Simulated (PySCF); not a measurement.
# 2-methyl-1-fluorobenzene: geometry, NMR shifts, spin-spin couplings, electronic excitations and core binding energies

Aim: predict the NMR shifts, spin-spin couplings, electronic excitations and core binding energies of 2-methyl-1-fluorobenzene (`Cc1ccccc1F`).

Computed with PySCF 2.14.0, with density-fitted response routines of our own, on a single molecule in the gas phase. Atoms are numbered from 0 throughout.

### Step 1. The starting structure

15 atoms, charge 0, multiplicity 1; geometry from: GFN2-xTB.

Bonds of the start (Å): C0–C1 1.50, C1–C2 1.39, C2–C3 1.38, C3–C4 1.38, C4–C5 1.38, C5–C6 1.38, C6–F7 1.35, C6–C1 1.39, C0–H8 1.09, C0–H9 1.09, C0–H10 1.09, C2–H11 1.08, C3–H12 1.08, C4–H13 1.08, C5–H14 1.08.

### Step 2. Optimising the geometry at PBE0-D3(BJ)/def2-SVP

Job settings and geometry (Å):

```
{"job": {"xc": "PBE0", "basis": "def2-SVP", "d3": "d3bj", "grid": 1, "kind": "geom"}, "charge": 0, "multiplicity": 1}
C      2.183867     0.349937     0.021051
C      0.701341     0.146666    -0.000309
C     -0.197156     1.204473    -0.005665
C     -1.564391     0.984834    -0.012591
C     -2.064521    -0.305350    -0.014867
C     -1.192922    -1.380985    -0.016056
C      0.165926    -1.136765    -0.008626
F      1.013696    -2.192844    -0.011786
H      2.655442    -0.215957    -0.781213
H      2.596777    -0.011948     0.962721
H      2.432920     1.401881    -0.089668
H      0.184605     2.215022    -0.005644
H     -2.241275     1.825573    -0.017366
H     -3.129831    -0.477481    -0.017860
H     -1.548891    -2.399067    -0.024034
```

**Question.** This job is followed by: GIAO PBE0/pcSseg-1 NMR shielding, non-relativistic, gas phase; B3LYP/pcJ-1 indirect spin-spin coupling, non-relativistic, gas phase; TDDFT B3LYP/def2-SVPD, vertical, gas phase, core orbitals frozen in the response; GIAO B3LYP/pcSseg-1 NMR shielding, non-relativistic, gas phase; delta-SCF UKS SCAN, pcX-2 on the ionised atom, pcseg-1 elsewhere, spin-free X2C. What will the session give for the following? point group; rotational constants (main isotopes); ¹³C shifts against TMS (PBE0/pcSseg-1); ¹H shifts against TMS (PBE0/pcSseg-1, means over atoms taken as alike); ¹⁹F shifts against CFCl3 (PBE0/pcSseg-1); largest coupling of the table (B3LYP/pcJ-1); lowest singlet (B3LYP/def2-SVPD); brightest single state of those computed; lowest triplet; vertical ionisation energy (ΔSCF); range of the shift of F7; property runs in this session.

The runs gave:

```
                                                              quantity                                               value
                                                           point group                                                  C1
                                  rotational constants (main isotopes)                                3.26, 2.18, 1.32 GHz
                                ¹³C shifts against TMS (PBE0/pcSseg-1)  169.1, 136.6, 133.0, 130.3, 128.5, 119.8, 17.6 ppm
¹H shifts against TMS (PBE0/pcSseg-1, means over atoms taken as alike)                    7.29, 7.29, 7.13, 7.09, 2.33 ppm
                              ¹⁹F shifts against CFCl3 (PBE0/pcSseg-1)                                          -113.4 ppm
                              measured, and computed on the same scale                             F7 δ -118.2, -113.4 ppm
                           largest coupling of the table (B3LYP/pcJ-1)                            ¹J(C,F) C6–F7, -310.1 Hz
                                      lowest singlet (B3LYP/def2-SVPD)                         5.27 eV (235 nm), f = 0.012
                              brightest single state of those computed                         state 7, 6.90 eV, f = 0.686
                                                        lowest triplet                                             4.10 eV
                                     vertical ionisation energy (ΔSCF)                                             8.92 eV
                                              range of the shift of F7                                -116.1 to -113.4 ppm
                                         property runs in this session     5, of which 1 failed and 0 gave unsound results
```

**Reading.** Over 4 steps the energy fell by 0.041 eV; of the close pairs, C6–F7 changed most, 1.354 to 1.337 Å. No frequency check was run at this level, so the end point may be a saddle. The one measured ¹⁹F shift is missed by +4.8 ppm (computed less measured, unscaled). Vibration, temperature and solvent are missing from the calculation, and it holds one conformer, so part of the miss against the measured shifts is not the functional's. NICS(1)zz of -28 ppm above the planar ring from C1 marks a diatropic (aromatic) ring current. In the run at B3LYP/pcJ-1, the largest coupling of the table is C6–F7, -310.1 Hz, of which the Fermi-contact term gives -305.4 Hz. The 4 measured couplings differ from the computed sizes by 18.8 Hz on average; vibrational averaging and surroundings are not included. The lowest singlet, at 5.27 eV, is HOMO→LUMO 0.63, HOMO−1→LUMO+1 0.33 and is weak; of the 10 states computed, the strongest absorption comes from state 7 at 6.90 eV. The lowest triplet lies 1.17 eV below the lowest singlet (triplets in Tamm-Dancoff, singlets in full TDDFT). The orbital energy would give 6.83 eV for ionisation, ΔSCF gives 8.92 eV. In ppm, F7 moves most: its shift spreads over 2.8 ppm, from -116.1 (B3LYP/pcSseg-1) to -113.4 (PBE0/pcSseg-1).

**Sources of the measured values.**

G. Saielli, R. Bini, A. Bagno, Computational 19F NMR. 2. Organic compounds, RSC Adv. 2014, ESI (exp. from Berger-Braun-Kalinowski 1994 and Everett 1995) reports: ¹⁹F shift of F7 against CFCl3 (phase not stated) -118.2 ppm.

Run times: 6 timed runs behind this (inputs of 15 atoms; 1 unconverged or failed) lasted 19 s to 3.7 min of wall time each (median 56 s), on one thread (processor not recorded). Among them: B3LYP/pcSseg-1 NMR shielding, 19 s; PBE0/pcSseg-1 NMR shielding, 20 s; PBE0-D3(BJ)/def2-SVP geometry optimisation, 43 s; B3LYP/pcJ-1 indirect spin-spin coupling, 69 s; TDDFT B3LYP/def2-SVPD, 2.5 min. This isn't a like-for-like benchmark.
